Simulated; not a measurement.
## InAg under changes of volume

One of the cells (20.797 Å³/atom); the others are scaled copies at fixed shape and fractional positions:

```
In Ag
1.0
     3.46479    0.00000    0.00000
     0.00000    3.46479    0.00000
     0.00000    0.00000    3.46479
In Ag
1 1
Direct
  0.50000 0.50000 0.50000
  0.00000 0.00000 0.00000
```

The cell comes from a database or a generator and needn't be the stable form of this composition.

| Property | Result |
| --- | --- |
| Program | unnamed code |
| Functional | PBE0 |
| Potentials or basis | built-in PAW |
| Cutoff | 420 eV (not typed: the program's choice for these potentials) |
| k mesh | 4 × 4 × 4 |
| Occupations | fermi-dirac, width 0.05 eV |
| Spin | no spin polarisation |

```csv
volume (Å³/atom),energy over the lowest point (meV/atom),pressure (GPa)
19.549,?,?
19.965,5.10,2.7
20.381,0.47,0.9
20.797,0.00,-0.6
21.213,3.26,-1.9
21.629,9.63,-3.1
22.045,18.98,-4.1
```

Q: What does the run at 19.549 Å³/atom give?

A: Energy over the lowest point 14.50 meV/atom; pressure 4.6 GPa.

Worked out: A Birch-Murnaghan fit of order 3 (a polynomial in V^(-2/3)) to the other rows has its minimum at 20.64 Å³/atom with B0 = V·E''(V) = 73 GPa and B' = 5.2. It gives 14.43 meV/atom at 19.549 Å³/atom, against the run's 14.50, and -dE/dV = 4.6 GPa, against 4.6.

Energies are extrapolated to zero smearing.

Caveats: all runs use coarse meshes; the PAW data sets come from PBE, with cores solved anew for the run's functional, which leaves a small shift of forces and pressure; the thresholds are loose for stress.

Time and hardware: 7 timed runs behind this (PBE0 single point; inputs of 2 atoms) took 41 to 58 s of wall time each (median 48 s), on 2 threads of Intel Xeon at 2.5 GHz (Skylake/Cascade Lake). Launch command: `dft run input.yaml --threads 2 --pin off --max-ram 5632MiB --backend cpu --events-out ev --progress --plain --runs-dir out`. The hosts were shared, and the program was a development build.
